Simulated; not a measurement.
# KNa2GaF6 (Fm-3m): single point, by script

What energy and properties does KNa2GaF6 (Fm-3m) have at the given structure? Wanted for KNa2GaF6 (Fm-3m): a single point.

Computed with an electronic-structure code through its Python package. Level of theory: DFT PBEsol, plane waves, PAW.

**1. The structure**

It takes space group Fm-3m (No. 225, cubic). Conventional cell: a = 8.746 Å, b = 8.746 Å, c = 8.746 Å, α = 90.00°, β = 90.00°, γ = 90.00°. K (site symmetry m-3m) is surrounded by 6 F at 2.46 Å. Na (site symmetry -43m) is surrounded by 12 F at 3.10 Å. Ga (site symmetry m-3m) has 6 F at 1.91 Å as nearest neighbours. F (site symmetry 4mm) has 1 Ga at 1.91 Å and 1 K at 2.46 Å as nearest neighbours.

The script holds or builds the structure itself.

**2. The script**

kna2gaf6_scf.py

```python
"""Self-consistent field of KNa2GaF6 at the given structure."""

from pathlib import Path

import dft as az
from ase.io.cube import read_cube_data
from ase.units import Bohr
import matplotlib.pyplot as plt
import numpy as np

params = {
    "ecut": 450,
    "occupations": "fixed",
    "functional": "PBEsol",
}

structure = (
    az.Lattice.fcc(8.746284)
    .space_group(225)
    .atom("K", [0.5, 0.0, 0.0])
    .atom("Na", [0.25, 0.75, 0.75])
    .atom("Ga", [0.0, 0.0, 0.0])
    .atom("F", [0.5, 0.0, 0.718909])
    .primitive()
)

# the calculation
calculation = (
    structure.calculation()
    .basis(params["ecut"])
    .occupations(params["occupations"])
    .functional(params["functional"])
    .kpoints(4)
    .density_of_states(energy_step=0.1, projected=True)
    .density()
    .output_files(volumetric_format=["cube", "npy"])
    .populations()
    .potential()
)
planned = calculation.session().plan(threads=1)
facts = planned.describe()
print("plan:", facts["n_bands"], "bands,", len(facts["kpoints_frac"]), "k-points, plane waves", facts["n_pw_range"], "grid", facts["fft_dense"])
out = planned.execute()
data = out.report

n_atoms = len(data["lattice"]["sites"])
print("F =", round(data["free_energy_ev"], 4), "eV for", n_atoms, "atoms")
print("E(sigma -> 0) =", round(data["energy_sigma0_ev"], 4), "eV, TS =", round(data["entropy_ts_ev"], 5), "eV")
print("closed by", data["closed_by"], "after", data["n_iterations"], "iterations")

dos = out.density_of_states()
energy = np.asarray(dos.energies_ev) - dos.fermi_ev
projected = out.projected_density_of_states()
fig, ax = plt.subplots(figsize=(5, 3.4))
for name in sorted({site.species for site in projected.sites}):
    curve = sum(np.sum(part.g_bin_mean_per_ev, axis=0) for site in projected.sites if site.species == name for shell in site.shells for part in shell.curves)
    ax.plot(energy, curve, label=name)
    window = (energy > -4) & (energy <= 0)
    print(f"{name}: {curve[window].sum() * (energy[1] - energy[0]):.3f} projected states in the 4 eV under E_F")
ax.set(xlim=(-8, 6), xlabel="E - E_F (eV)", ylabel="states/eV")
ax.legend()
fig.savefig("pdos.png", dpi=100)

# cube files hold the density in electrons per cubic bohr
folder = Path(out.write_results("cubes"))
print("\n".join((folder / "rho.cube").read_text().splitlines()[: 6 + 6]))
values, cube_atoms = read_cube_data(str(folder / "rho.cube"))
print("electrons from the file:", round(values.mean() * cube_atoms.get_volume() / Bohr ** 3, 3))

used = data["setup"]
print("cutoffs (eV):", used["ecut_ev"], used["ecutrho_ev"], " FFT grid:", used["fft_dense"])
print("cell volume {:.3f} A^3, {} symmetry operations".format(used["cell_volume_ang3"], used["n_sym_ops"]))

files = Path(out.write_results("tables"))
print((files / "populations.tsv").read_text())

v = out.potential()
line = v.v_es_ev.mean(axis=(0, 1))
print("planar mean of the electrostatic potential along the third grid axis (eV):")
print(np.round(line[:: max(len(line) // 12, 1)], 3))
```

**3. Launch**

On the command line:

```sh
$ python kna2gaf6_scf.py
```

Standard output:

```text
plan: 51 bands, 8 k-points, plane waves [3572, 3695] grid [45, 45, 45]
F = -13023.0165 eV for 10 atoms
E(sigma -> 0) = -13023.0165 eV, TS = 0.0 eV
closed by deck_thresholds after 7 iterations
F: 31.854 projected states in the 4 eV under E_F
Ga: 0.803 projected states in the 4 eV under E_F
K: 0.253 projected states in the 4 eV under E_F
Na: 0.217 projected states in the 4 eV under E_F
dft rho
values in e/bohr^3 (x slowest, z fastest)
   10    0.000000    0.000000    0.000000
   45    0.000000    0.183645    0.183645
   45    0.183645    0.000000    0.183645
   45    0.183645    0.183645    0.000000
   19   19.000000    8.264041    8.264041    8.264041
   11   11.000000    4.132020    4.132020    4.132020
   11   11.000000   12.396061   12.396061   12.396061
   31   31.000000    0.000000    0.000000    0.000000
    9    9.000000    8.264041    8.264041    3.618146
    9    9.000000    8.264041    8.264041   12.909936
electrons from the file: 82.0
cutoffs (eV): 450.0 1800.0  FFT grid: [45, 45, 45]
cell volume 167.267 A^3, 48 symmetry operations
# site	symbol	l	j	q
# orbitals = lowdin
# n_electrons = 82.000000
# spilling = 0.003612
0	K	0_3S	-	1.983780
0	K	0_4S	-	0.173168
0	K	1_3P	-	5.977701
1	Na	0_2S	-	1.988742
1	Na	0_3S	-	0.152090
1	Na	1_2P	-	5.997393
2	Na	0_2S	-	1.988742
2	Na	0_3S	-	0.152090
2	Na	1_2P	-	5.997393
3	Ga	0_4S	-	0.684992
3	Ga	1_4P	-	1.174424
3	Ga	2_3D	-	9.997043
4	F	0_2S	-	1.881096
4	F	1_2P	-	5.691617
5	F	0_2S	-	1.881096
5	F	1_2P	-	5.691617
6	F	0_2S	-	1.881096
6	F	1_2P	-	5.691617
7	F	0_2S	-	1.881096
7	F	1_2P	-	5.691617
8	F	0_2S	-	1.881096
8	F	1_2P	-	5.691617
9	F	0_2S	-	1.881096
9	F	1_2P	-	5.691617

planar mean of the electrostatic potential along the third grid axis (eV):
[ 4.187  4.163  1.749 -1.074 -0.638  3.258  4.146  3.394  3.394  4.146
  3.258 -0.638 -1.074  1.749  4.163]
```

Run time: 5.5 s. Hardware: 1 thread of Arm Neoverse V2, shared host; peak memory 0.56 GiB.

**4. The run's own record**

The report of the run holds:

```tsv
item	value
SCF cycles in all	7
k-points solved	8
plane waves	3695
bands	51
valence electrons	82
free energy (eV)	-13023.01646
Fermi level (eV)	0.050
lowest empty less highest filled level on the mesh, by band count (eV)	4.950
```

**5. Density of states**

From dos.tsv among the run's results, states per cell in windows of 2 eV from the Fermi level (on a coarse mesh the curve is spiky, and it ends where the bands solved end):

```tsv
from	to	states
-10	-8	6.00
-8	-6	0.00
-6	-4	2.00
-4	-2	6.00
-2	0	27.39
0	2	0.61
2	4	0.00
4	6	0.33
6	8	3.15
```

**6. Fields in real space**

Axes a, b and c in the maps are those of this run's conventional cell (a, b, c = 8.746, 8.746, 8.746 Å).

Density in the ac plane at y = 0.000 (fractional), which holds K and Ga and F. It is the smooth density of the valence electrons, not physical close to the nuclei.

Values in e/Å³, 12 rows by 12 columns:
```
 1.14  0.28  0.57  0.85  0.10  0.40  1.63  0.40  0.10  0.85  0.57  0.28
 4.75  0.57  0.05  0.03  0.02  0.10  0.30  0.10  0.02  0.03  0.04  0.57
 9.41  0.85  0.03  0.01  0.03  0.85  9.41  0.85  0.03  0.01  0.03  0.85
 0.30  0.10  0.02  0.03  0.05  0.57  4.75  0.57  0.04  0.03  0.02  0.10
 1.63  0.40  0.10  0.85  0.57  0.28  1.14  0.28  0.57  0.85  0.10  0.40
 4.18  1.63  0.30  9.41  4.75  1.14 53.28  1.14  4.75  9.41  0.30  1.63
 1.63  0.40  0.10  0.85  0.57  0.28  1.14  0.28  0.57  0.85  0.10  0.40
 0.30  0.10  0.02  0.03  0.04  0.57  4.75  0.57  0.05  0.03  0.02  0.10
 9.41  0.85  0.03  0.01  0.03  0.85  9.41  0.85  0.03  0.01  0.03  0.85
 4.75  0.57  0.04  0.03  0.02  0.10  0.30  0.10  0.02  0.03  0.05  0.57
 1.14  0.28  0.57  0.85  0.10  0.40  1.63  0.40  0.10  0.85  0.57  0.28
53.28  1.14  4.75  9.41  0.30  1.63  4.18  1.63  0.30  9.41  4.75  1.14
```
Columns run along a and rows up along c, over one cell in 12 and 12 even steps from the bottom left corner. Atoms in the plane (fractional): K at (1.00, 0.50), K at (0.50, 0.00), Ga at (0.00, 0.00), Ga at (0.50, 0.50), F at (0.00, 0.22), F at (0.50, 0.72), F at (1.00, 0.78), F at (0.50, 0.28), F at (0.22, 0.00), F at (0.72, 0.50), F at (0.28, 0.50), F at (0.78, 0.00).

**7. The command-line twin**

Run from a file, the same calculation prints its log.

input.yaml

```yaml
crystal:
  lattice: { bravais: fcc, a: 8.746284 }
  space_group: 225
  atoms:
    - { symbol: K, position: [0.5, 0.0, 0.0] }
    - { symbol: Na, position: [0.25, 0.75, 0.75] }
    - { symbol: Ga, position: [0.0, 0.0, 0.0] }
    - { symbol: F, position: [0.5, 0.0, 0.718909] }
  reduce_to_primitive: true
basis:
  ecutwfc: 450.0
kpoints:
  mp_grid: { grid: [4, 4, 4] }
hamiltonian:
  xc: pbesol
scf:
  occupations: { method: fixed }
output:
  write_density: true
  write_potential: true
  volumetric_format: [cube, npy]
  populations: true
  dos: { de: 0.1, projected: true }
```

On the command line:

```sh
$ dft run input.yaml --threads 1 --pin off --max-ram 3072MiB --backend cpu --events-out ev --progress --plain --runs-dir out
```

Standard output:

```text
Warning: RAYON_NUM_THREADS=1 ignored (pool sized by the plan → 1); use --threads N
crystal.space_group: 225 is read as Fm-3m: the typed cell holds K4Na8Ga4F24 (K 4b, Na 8c, Ga 4a, F 24e). Least distances (Å): K–K 6.185, K–Na 3.787, K–Ga 4.373, K–F 2.459, Na–Na 4.373, Na–Ga 3.787, Na–F 3.104, Ga–Ga 6.185, Ga–F 1.915, F–F 2.708
crystal.space_group generates its sites in this order, which a site index counts, at these fractional coordinates of the primitive cell where crystal.reduce_to_primitive is true, and else of the cell that is read (crystal.supercell repeats the list replica by replica, and crystal.defects acts on that): 0: K [0.500000, 0.500000, 0.500000]; 1: Na [0.250000, 0.250000, 0.250000]; 2: Na [0.750000, 0.750000, 0.750000]; 3: Ga [0.000000, 0.000000, 0.000000]; 4: F [0.218909, 0.218909, 0.781091]; 5: F [0.781091, 0.781091, 0.218909]; 6: F [0.218909, 0.781091, 0.218909]; 7: F [0.781091, 0.218909, 0.781091]; 8: F [0.781091, 0.218909, 0.218909]; 9: F [0.218909, 0.781091, 0.781091];
Engine: dft, aarch64-unknown-linux-gnu
Pseudopotentials: kind: paw
Pseudopotential: K, paw, valence charge 9, recommended cutoff 420 eV (normal), K.paw
Pseudopotential: Na, paw, valence charge 9, recommended cutoff 420 eV (normal), Na.paw
Pseudopotential: Ga, paw, valence charge 13, recommended cutoff 420 eV (normal), Ga.paw
Pseudopotential: F, paw, valence charge 7, recommended cutoff 420 eV (normal), F.paw
Functional definition: PBEsol
  exchange = pbesol_x
  correlation = pbesol_c
Crystal: 10 atoms, lattice volume = 167.267 Å³
Basis set: ecut = 450 eV, 3695 PW (Γ)
Bands: 51, of which v1, the nominal top of the filled ones, is band 41 counted from 1 (40 counted from 0)
Symmetry: 48 space group operations
Space group: Fm-3m (ITA 225), of the structure as read, at distance tolerance 5.5e-5 Å
k-points: 8 of 64
Non-local potential: K, projectors of the file, l = 0: 3, l = 1: 2, l = 2: 2
Non-local potential: Na, projectors of the file, l = 0: 3, l = 1: 2, l = 2: 1
Non-local potential: Ga, projectors of the file, l = 0: 2, l = 1: 2, l = 2: 3, l = 3: 1
Non-local potential: F, projectors of the file, l = 0: 2, l = 1: 2, l = 2: 1
PAW form: soft (Blöchl's): semilocal exchange-correlation on the pseudo side does not see the compensation charge
PAW frozen core: K, regenerated for the run's functional, and the local potential with it (the file was generated under x = pbe(κ = 0.804, μ = 0.2195149727645171), c = pbe(β = 0.06672455060314922))
PAW frozen core: Na, regenerated for the run's functional, and the local potential with it (the file was generated under x = pbe(κ = 0.804, μ = 0.2195149727645171), c = pbe(β = 0.06672455060314922))
PAW frozen core: Ga, regenerated for the run's functional, and the local potential with it (the file was generated under x = pbe(κ = 0.804, μ = 0.2195149727645171), c = pbe(β = 0.06672455060314922))
PAW frozen core: F, regenerated for the run's functional, and the local potential with it (the file was generated under x = pbe(κ = 0.804, μ = 0.2195149727645171), c = pbe(β = 0.06672455060314922))
PAW one-centre angular grid: K, 110 points (default); XC on 64 Gauss nodes
PAW one-centre angular grid: Na, 110 points (default); XC on 64 Gauss nodes
PAW one-centre angular grid: Ga, 590 points (default); XC on 64 Gauss nodes
PAW one-centre angular grid: F, 110 points (default); XC on 64 Gauss nodes
Initial density: superposition of atomic densities (neutral atoms: chi_scale 0, normalization atom), corrected by the library's trained network
Initial wavefunctions: pseudopotential atomic-orbital guess
Functional: x = pbesol(κ = 0.804, μ = 0.12345679012345678), c = pbesol(β = 0.046)
SCF iter   1: F=—  HF=-13023.053379 eV  |F-HF|=—  |Δ(HF+E_count)|=         —  Δρ=1.08e-2  dr2=1.24e-1  ethr=1.77e-3  ⟨swp⟩=4.5  Hψ=1465  notcnv=0  defer=62
preconditioner: auto → Resta (q_TF=auto, 2.423 Å⁻¹)  ε∞=2.7  [insulator: Δε(μ)=4.781 eV  Ē_g=19.304 eV  n_scr=50 (ndim 8)  ℏωp=25.4 eV  f_vac=0.295  ε∞_Penn≈2.7]
SCF iter   2: F=—  HF=-13023.017566 eV  |F-HF|=—  |Δ(HF+E_count)|=   3.58e-2  Δρ=2.48e-3  dr2=4.28e-3  ethr=1.51e-4  ⟨swp⟩=2.0  Hψ=735  notcnv=0  defer=63
SCF iter   3: F=—  HF=-13023.016427 eV  |F-HF|=—  |Δ(HF+E_count)|=   1.14e-3  Δρ=7.39e-4  dr2=6.35e-4  ethr=5.22e-6  ⟨swp⟩=2.0  Hψ=648  notcnv=0  defer=63
SCF iter   4: F=—  HF=-13023.016362 eV  |F-HF|=—  |Δ(HF+E_count)|=   6.51e-5  Δρ=2.02e-4  dr2=4.99e-5  ethr=7.74e-7  ⟨swp⟩=2.0  Hψ=713  notcnv=0  defer=63
SCF iter   5: F=—  HF=-13023.016460 eV  |F-HF|=—  |Δ(HF+E_count)|=   9.86e-5  Δρ=6.25e-5  dr2=7.54e-6  ethr=6.08e-8  ⟨swp⟩=2.0  Hψ=561  notcnv=0  defer=46
SCF iter   6: F=—  HF=-13023.016459 eV  |F-HF|=—  |Δ(HF+E_count)|=   9.83e-7  Δρ=1.52e-5  dr2=7.02e-7  ethr=9.20e-9  ⟨swp⟩=2.1  Hψ=553  notcnv=0  defer=47
SCF iter   7: F=-13023.016459 eV  HF=-13023.016459 eV  |F-HF|=1.98e-9  |Δ(HF+E_count)|=   1.97e-8  Δρ=4.62e-6  dr2=3.94e-8  ethr=1.22e-10  ⟨swp⟩=12.6  Hψ=1771  notcnv=0
SCF 1 converged in 7 iterations: F = -13023.016459 eV  dr2 = 3.94e-8
SCF converged after 7 iterations
Free energy (F): -13023.016459 eV
Harris-Foulkes:  -13023.016459 eV  (|F-HF|=1.98e-9)
Internal energy: -13023.016459 eV  (E = F + TS)
E sigma→0 (E₀):  -13023.016459 eV
Fermi energy:    0.050035 eV
--- Per-component energies (eV) ---
  E_band       = -928.706222
  E_kinetic    = 1846.675469
  E_local      = -9781.815740  (includes V_loc(G=0)·N_el)
  E_nonlocal   = 1125.403945
  E_hartree    = 3872.019782
  E_xc         = -748.266417
  E_vxc        = -926.902010  (∫ρ·V_xc dr)
  E_paw        = -4393.237707  (= ΣΔE_a)
  E_vpaw       = -936.120390  (= ΣTr[D̂ρ^β])
  E_aug_tail   = 0.011322  (compensation charges beyond the density's cutoff)
  E_ewald      = -4945.142020
  E_core_change = 1.334906  (= ΣΔE_core)
  E_smearing   = -0.000000  (= −TS)
  E_closure    = 0.000000  (closes the sum)
  Σ components = -13023.016459   (vs F -13023.016459, Δ=0.00e0)
--- Band table (eV; the first three rows and the last of 8) ---
  k-point 0: bands = ["-48.9480", "-48.9479", "-24.9159", "-21.0103", "-21.0103", "-21.0103", "-21.0081", "-21.0081", "-21.0081", "-19.9149", "-19.4312", "-19.4312", "-19.4312", "-19.3274", "-19.3274", "-10.6314", "-10.6314", "-10.6314", "-10.5779", "-10.5779", "-8.6024", "-8.6024", "-8.6024", "-4.4117", "-2.1867", "-2.1867", "-2.1867", "-1.5318", "-1.5318", "-1.5318", "-0.5844", "-0.5844", "-0.4776", "-0.4776", "-0.4776", "-0.4396", "-0.4396", "-0.4396", "0.0500", "0.0500", "0.0500", "5.0002", "8.7918", "9.2152", "10.1871", "10.1871", "10.1871", "11.7770", "11.7770", "11.7770", "11.9213"]
  k-point 1: bands = ["-48.9480", "-48.9479", "-24.9153", "-21.0114", "-21.0103", "-21.0103", "-21.0098", "-21.0087", "-21.0087", "-19.9297", "-19.4198", "-19.4198", "-19.4122", "-19.3386", "-19.3386", "-10.6313", "-10.6312", "-10.6312", "-10.5956", "-10.5956", "-8.6342", "-8.5623", "-8.5623", "-4.2366", "-2.3317", "-2.2874", "-2.2874", "-1.4701", "-1.4317", "-1.4317", "-0.6680", "-0.6306", "-0.6306", "-0.5161", "-0.5161", "-0.4407", "-0.3422", "-0.3422", "-0.0110", "-0.0110", "0.0093", "5.5845", "8.3238", "9.1402", "10.2227", "10.2227", "10.4535", "11.2698", "11.2698", "11.3091", "11.8350"]
  k-point 2: bands = ["-48.9479", "-48.9479", "-24.9146", "-21.0131", "-21.0109", "-21.0099", "-21.0099", "-21.0096", "-21.0096", "-19.9432", "-19.4038", "-19.4038", "-19.3944", "-19.3543", "-19.3543", "-10.6313", "-10.6311", "-10.6311", "-10.6127", "-10.6127", "-8.6649", "-8.5224", "-8.5224", "-4.0302", "-2.5040", "-2.3811", "-2.3811", "-1.3795", "-1.2918", "-1.2918", "-0.9174", "-0.7763", "-0.7763", "-0.4555", "-0.4555", "-0.3956", "-0.2944", "-0.2944", "-0.0690", "-0.0690", "-0.0397", "6.7878", "7.1422", "9.1172", "10.2542", "10.3313", "10.3313", "10.8014", "10.8014", "11.8913", "11.8913"]
  k-point 7: bands = ["-48.9479", "-48.9479", "-24.9143", "-21.0162", "-21.0134", "-21.0104", "-21.0104", "-21.0077", "-21.0076", "-19.9239", "-19.4349", "-19.4349", "-19.3995", "-19.3440", "-19.3172", "-10.6311", "-10.6311", "-10.6304", "-10.6016", "-10.5802", "-8.5938", "-8.5938", "-8.5704", "-4.2385", "-2.4113", "-2.1681", "-2.1681", "-1.3870", "-1.3870", "-1.1162", "-0.7295", "-0.6466", "-0.6466", "-0.5957", "-0.5881", "-0.5461", "-0.5461", "-0.3665", "-0.2444", "-0.0694", "-0.0694", "7.6856", "7.7091", "7.7091", "8.8150", "10.1988", "10.5466", "10.5466", "11.3579", "12.9155", "13.2593"]
--- Löwdin populations: 10 sites ---
  site symbol       q [e]
     0      K      8.1346
     1     Na      8.1382
     2     Na      8.1382
     3     Ga     11.8565
     4      F      7.5727
     5      F      7.5727
     6      F      7.5727
     7      F      7.5727
     8      F      7.5727
     9      F      7.5727
  spilling = 0.003612 (of n_electrons = 82.000000)
```

Run time: 4.1 s. Hardware: 1 thread of Arm Neoverse V2, shared host; peak memory 0.4 GiB.

Script and command line differ by 0.000 meV in the energy.

**8. Outcome**

| quantity | value |
| --- | --- |
| free energy | -13023.0165 eV (-1302.3016 eV/atom) |
| gap on the mesh | 4.95 eV |

What this shows: On the mesh the gap is 4.95 eV; the true edges may lie between its points. Caveats:
- The Fermi level of a run with fixed occupations marks the highest occupied state on its mesh, not mid-gap.
- Projections exist only for the shells that the potentials hold, some of them semicore, and samples at single energies can miss narrow peaks.
- The empty d shell of the heavier alkali and alkaline-earth atoms, which makes much of a conduction band, may have no channel.
- The crystal has a gap of about 4.95 eV on the mesh; bins of finite width blur the band edges.
- The fields are valence quantities on the plane-wave grid; their values near the nuclei depend on the potentials.
- This cell is a computed structure, which may not be the phase found in nature.
- The density of states is complete only as far up as bands were computed.
